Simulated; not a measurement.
# SnO: rattled cells, part 2 of 2

The task, for SnO: see what random moves of the atoms cost.

DFT PBE+D3(BJ), scalar-relativistic, plane waves, PAW.

## Step 7: At rms move = 0.326 Å

Contents of input.yaml:

```yaml
crystal:
  lattice:
    - [3.8710631246, -0.1360225608, -0.230628845]
    - [-0.1360225608, 3.7235802202, 0.2098964208]
    - [-0.2933511558, 0.2669802974, 4.9176797853]
  atoms:
    - { symbol: Sn, position: [0.0160130437, 0.467779278, 0.3085224364] }
    - { symbol: Sn, position: [0.47047297, 0.0220194852, 0.6772618243] }
    - { symbol: O, position: [-0.0209913007, -0.0421042094, 0.0244802148] }
    - { symbol: O, position: [0.5345052869, 0.5523054462, -0.0102644755] }
basis:
  ecutwfc: 650.0
kpoints:
  mp_grid: { grid: [12, 12, 10] }
hamiltonian:
  xc: pbe
  dispersion: d3bj
scf:
  occupations: { method: gaussian, width: 0.15 }
output:
  forces: true
  stress: true
  eigenvalues: true
```

Started as:

```sh
> dft run input.yaml --threads 1 --pin off --max-ram 2560MiB --backend cpu --events-out ev --progress --plain --runs-dir out
```

Standard output (excerpt; [...] marks lines left out):

```text
Warning: RAYON_NUM_THREADS=1 ignored (pool sized by the plan → 1); use --threads N
[...]
Pseudopotentials: kind: paw
Pseudopotential: Sn, paw, valence charge 14, recommended cutoff 420 eV (normal), Sn.paw
Pseudopotential: O, paw, valence charge 6, recommended cutoff 420 eV (normal), O.paw
Functional definition: PBE
[...]
Crystal: 4 atoms, lattice volume = 70.341 Å³
Basis set: ecut = 650 eV, 2641 PW (Γ), exchange–correlation on 72×64×90 points (8 copies of the dense FFT grid, shifted against one another)
Bands: 24, of which v1, the nominal top of the filled ones, is band 20 counted from 1 (19 counted from 0)
Symmetry: 1 space group operations
Space group: P1 (ITA 1), of the structure as read, at distance tolerance 4.1e-5 Å
k-points: 724 of 1440 (time reversal used)
[...]
SCF iter   1: F=—  HF=-13181.501848 eV  |F-HF|=—  |Δ(HF+E_count)|=         —  Δρ=3.76e-3  dr2=8.94e-3  ethr=1.77e-3  ⟨swp⟩=6.0  Hψ=81359  notcnv=0
[...]
SCF iter   7: F=-13181.499958 eV  HF=-13181.499958 eV  |F-HF|=4.41e-8  |Δ(HF+E_count)|=   1.25e-7  Δρ=9.65e-6  dr2=6.38e-8  ethr=2.50e-10  ⟨swp⟩=5.0  Hψ=96716  notcnv=0
[...]
SCF converged after 7 iterations
Free energy (F): -13181.499958 eV
[...]
E sigma→0 (E₀):  -13181.490181 eV
Entropy (-TS):   -0.019555 eV (-4.889 meV/atom)
Fermi energy:    9.272781 eV
[...]
--- Forces (eV/Å), atoms counted from 1 ---
  atom   1  Sn    -0.99070075     0.65648330    -4.25285353
  atom   2  Sn     1.06480475    -0.73970612     4.26537175
  atom   3  O      1.34289257     2.08253696     0.34432271
  atom   4  O     -1.41702772    -1.99930821    -0.35680337
[...]
--- Stress (GPa, compression-positive) ---
        3.135266       3.848779       2.810095
        3.848782      -1.097815      -2.742000
        2.810100      -2.741993     -21.015932
  P = ⅓ Tr σ = -6.3262 GPa (-63.262 kbar)
--- Band table (eV; the first three rows and the last of 724) ---
[... band rows left out ...]
[...]
```

It took 1.7 min on 1 thread of Intel Xeon 6975P-C (Granite Rapids), shared host; peak memory 1.8 GiB.

## Step 8: Point rms move = 0.361 Å

Contents of input.yaml:

```yaml
crystal:
  lattice:
    - [3.802, 0.0, 0.0]
    - [0.0, 3.802, 0.0]
    - [0.0, 0.0, 4.836]
  atoms:
    - { symbol: Sn, position: [0.0408583964, 0.4633137353, 0.1972529917] }
    - { symbol: Sn, position: [0.45032524, -0.0756999101, 0.7187329349] }
    - { symbol: O, position: [-0.0174700861, 0.0626511549, 0.0854358662] }
    - { symbol: O, position: [0.5262864497, 0.5497350199, -0.0014217928] }
basis:
  ecutwfc: 650.0
kpoints:
  mp_grid: { grid: [12, 12, 10] }
hamiltonian:
  xc: pbe
  dispersion: d3bj
scf:
  occupations: { method: gaussian, width: 0.15 }
output:
  forces: true
  stress: true
  eigenvalues: true
```

Started as:

```sh
> dft run input.yaml --threads 1 --pin off --max-ram 2560MiB --backend cpu --events-out ev --progress --plain --runs-dir out
```

Standard output (excerpt; [...] marks lines left out):

```text
Warning: RAYON_NUM_THREADS=1 ignored (pool sized by the plan → 1); use --threads N
[...]
[... 4 set-up lines as earlier in the session ...]
[...]
Crystal: 4 atoms, lattice volume = 69.905 Å³
Basis set: ecut = 650 eV, 2605 PW (Γ), exchange–correlation on 64×64×90 points (8 copies of the dense FFT grid, shifted against one another)
Bands: 24, of which v1, the nominal top of the filled ones, is band 20 counted from 1 (19 counted from 0)
[... 2 set-up lines as earlier in the session ...]
k-points: 724 of 1440 (time reversal used)
[...]
SCF iter   1: F=—  HF=-13180.530167 eV  |F-HF|=—  |Δ(HF+E_count)|=         —  Δρ=3.55e-3  dr2=7.84e-3  ethr=1.77e-3  ⟨swp⟩=5.9  Hψ=81750  notcnv=0
[...]
SCF iter   8: F=-13180.531802 eV  HF=-13180.531802 eV  |F-HF|=1.89e-8  |Δ(HF+E_count)|=   2.76e-7  Δρ=6.52e-6  dr2=4.84e-8  ethr=2.50e-10  ⟨swp⟩=4.1  Hψ=78038  notcnv=0
[...]
SCF converged after 8 iterations
Free energy (F): -13180.531802 eV
[...]
E sigma→0 (E₀):  -13180.530150 eV
Entropy (-TS):   -0.003303 eV (-0.826 meV/atom)
Fermi energy:    9.895645 eV
[...]
--- Forces (eV/Å), atoms counted from 1 ---
  atom   1  Sn     1.38892970    15.04316568     7.77989074
  atom   2  Sn     0.19598143     1.23239831    -1.07404015
  atom   3  O     -1.28802108   -15.37848015    -6.83889288
  atom   4  O     -0.29686673    -0.89705862     0.13305873
[...]
--- Stress (GPa, compression-positive) ---
        3.687912       7.392881       2.147937
        7.392882      61.561816      12.567979
        2.147936      12.567978      10.511588
  P = ⅓ Tr σ = 25.2538 GPa (252.538 kbar)
--- Band table (eV; the first three rows and the last of 724) ---
[... band rows left out ...]
[...]
```

Run time: 92 s. Hardware: 1 thread of Intel Xeon 6975P-C (Granite Rapids), shared host; peak memory 1.8 GiB.

## Step 9: Changing settings: mp_grid.grid [4, 4, 3], mp_grid.shift [0.5, 0.5, 0.5]

Changes to input.yaml since step 8:

```diff
@@ -13,3 +13,3 @@
 kpoints:
-  mp_grid: { grid: [12, 12, 10] }
+  mp_grid: { grid: [4, 4, 3], shift: [0.5, 0.5, 0.5] }
 hamiltonian:
@@ -21,3 +21,3 @@
   forces: true
+  eigenvalues: true
   stress: true
-  eigenvalues: true
```

Started as:

```sh
> dft run input.yaml --threads 1 --pin off --max-ram 2560MiB --backend cpu --events-out ev --progress --plain --runs-dir out
```

Standard output (excerpt; [...] marks lines left out):

```text
Warning: RAYON_NUM_THREADS=1 ignored (pool sized by the plan → 1); use --threads N
[...]
[... 4 set-up lines as earlier in the session ...]
[...]
Crystal: 4 atoms, lattice volume = 69.905 Å³
Basis set: ecut = 650 eV, 2605 PW (Γ), exchange–correlation on 64×64×90 points (8 copies of the dense FFT grid, shifted against one another)
Bands: 24, of which v1, the nominal top of the filled ones, is band 20 counted from 1 (19 counted from 0)
[... 2 set-up lines as earlier in the session ...]
k-points: 24 of 48 (time reversal used)
[...]
SCF iter   1: F=—  HF=-13180.533072 eV  |F-HF|=—  |Δ(HF+E_count)|=         —  Δρ=3.72e-3  dr2=9.62e-3  ethr=1.77e-3  ⟨swp⟩=5.9  Hψ=2695  notcnv=0
[...]
SCF iter   6: F=-13180.534013 eV  HF=-13180.534013 eV  |F-HF|=2.27e-8  |Δ(HF+E_count)|=   4.02e-7  Δρ=8.16e-6  dr2=4.21e-8  ethr=2.50e-10  ⟨swp⟩=7.7  Hψ=2955  notcnv=0
[...]
SCF converged after 6 iterations
Free energy (F): -13180.534013 eV
[...]
E sigma→0 (E₀):  -13180.533515 eV
Entropy (-TS):   -0.000996 eV (-0.249 meV/atom)
Fermi energy:    9.990075 eV
[...]
--- Forces (eV/Å), atoms counted from 1 ---
  atom   1  Sn     1.37608804    15.04944662     7.73862024
  atom   2  Sn     0.19281870     1.22183917    -1.02266839
  atom   3  O     -1.27656782   -15.38102674    -6.82710002
  atom   4  O     -0.29231035    -0.89030387     0.11108773
[...]
--- Stress (GPa, compression-positive) ---
        3.960399       7.370427       2.161161
        7.370424      61.682281      12.557394
        2.161160      12.557388      10.460324
  P = ⅓ Tr σ = 25.3677 GPa (253.677 kbar)
--- Band table (eV; the first three rows and the last of 24) ---
[... band rows left out ...]
[...]
```

Run time: 3.3 s. Hardware: 1 thread of Intel Xeon 6975P-C (Granite Rapids), shared host; peak memory 0.38 GiB.

```tsv
run	ending	energy change	pressure (GPa)	gap (eV)	force (eV/Å)	cycles	time
step 8	converged	0	25.3	0.00	16.99	8	92 s
variant	converged	-0.6 meV/atom	25.4	0.45	16.98	6	3.3 s
```

Changing the k-point mesh moves the energy by -0.6 meV/atom, and a gap of 0.45 eV opens on the mesh. The energy is not variational in the mesh, so the sign tells nothing. A gap read on a mesh depends on which points the mesh holds, and a coarse mesh shifts the density too. Cost: 6 SCF cycles against 8, 3.3 s against 92 s.

## Step 10: rms move = 0.081 Å

Contents of input.yaml:

```yaml
crystal:
  lattice:
    - [3.8561406255, 0.019786274, -0.0369160772]
    - [0.019786274, 3.7874988945, -0.0383676487]
    - [-0.046955852, -0.048802196, 4.804328183]
  atoms:
    - { symbol: Sn, position: [-0.0096313919, 0.502812347, 0.2441430323] }
    - { symbol: Sn, position: [0.5059427163, 0.0123392371, 0.7534383988] }
    - { symbol: O, position: [-0.0038944609, -0.0315704411, 0.0003179709] }
    - { symbol: O, position: [0.5075831365, 0.516418857, 0.0021005981] }
basis:
  ecutwfc: 650.0
kpoints:
  mp_grid: { grid: [12, 12, 10] }
hamiltonian:
  xc: pbe
  dispersion: d3bj
scf:
  occupations: { method: gaussian, width: 0.15 }
output:
  forces: true
  stress: true
  eigenvalues: true
```

Started as:

```sh
> dft run input.yaml --threads 1 --pin off --max-ram 2560MiB --backend cpu --events-out ev --progress --plain --runs-dir out
```

Standard output (excerpt; [...] marks lines left out):

```text
[...]
SCF converged after 8 iterations
Free energy (F): -13184.189317 eV
[...]
E sigma→0 (E₀):  -13184.188423 eV
Entropy (-TS):   -0.001788 eV (-0.447 meV/atom)
Fermi energy:    9.992979 eV
[...]
--- Forces (eV/Å), atoms counted from 1 ---
  atom   1  Sn     0.31179314    -0.21340409    -0.01079295
  atom   2  Sn    -0.18996682    -0.25206687     0.32691344
  atom   3  O      0.27531713     1.26670980    -0.28403816
  atom   4  O     -0.39715039    -0.80124559    -0.03208376
[...]
--- Stress (GPa, compression-positive) ---
        0.630968      -0.406032       1.786432
       -0.406032       0.910065      -0.081202
        1.786432      -0.081202      -0.919945
  P = ⅓ Tr σ = 0.2070 GPa (2.070 kbar)
--- Band table (eV; the first three rows and the last of 724) ---
  k-point 0: bands = ["-12.0369", "-11.6867", "-11.6550", "-11.6511", "-11.6275", "-11.6071", "-11.5704", "-11.5416", "-11.5275", "-11.5074", "-10.0564", "-7.5120", "2.3821", "3.0200", "3.8373", "4.0162", "6.5551", "6.8915", "7.0739", "9.9581", "12.0436", "14.2115", "14.3518", "14.8041"]
[...]
```

It took 92 s on 1 thread of Intel Xeon 6975P-C (Granite Rapids), shared host; peak memory 1.8 GiB.

## Step 11: The scan collected

The scan, with free energies counted from the undisturbed cell:

```tsv
rms move (Å)	ΔE (meV/atom)	largest force (eV/Å)	shortest distance (Å)	pressure (GPa)	gap on the mesh (eV)
0.000	0.0	0.36	2.22	2.0	0.00
0.081	31.4	1.33	2.14	0.2	0.00
0.175	357.3	6.69	1.88	22.4	0.63
0.326	703.8	4.46	2.18	-6.3	0.00
0.361	945.8	16.99	1.63	25.3	0.00
```


## Step 12: Results

What follows sums up all 2 parts.

| quantity | value |
| --- | --- |
| costliest cell | 945.8 meV/atom at an rms move of 0.361 Å |
| step 3, run with xc r2scan (against step 2) | converged; the pressure goes from 2.0 to -1.0 GPa; the mesh shows a spacing of 0.13 eV at the Fermi level, which on a coarse mesh need not be a gap |
| step 6, run with eigensolver.kind davidson (against step 5) | 0.0 meV/atom |
| step 9, run with mp_grid.grid [4, 4, 3], mp_grid.shift [0.5, 0.5, 0.5] (against step 8) | -0.6 meV/atom; a gap of 0.45 eV opens on the mesh |

What this shows: The settings of these runs were drawn from a wide range and may not be converged. The cost runs from 31.4 to 945.8 meV/atom. Energy over the square of the rms move lies between 4.8 and 11.6 eV/Å² per atom; a harmonic solid under isotropic random moves would keep it roughly constant, while strain and close contacts change it. A gap opens on the mesh, up to 0.63 eV. Where forces pass 15 eV/Å atoms stand far too close, the PAW spheres overlap strongly and those numbers are rough.
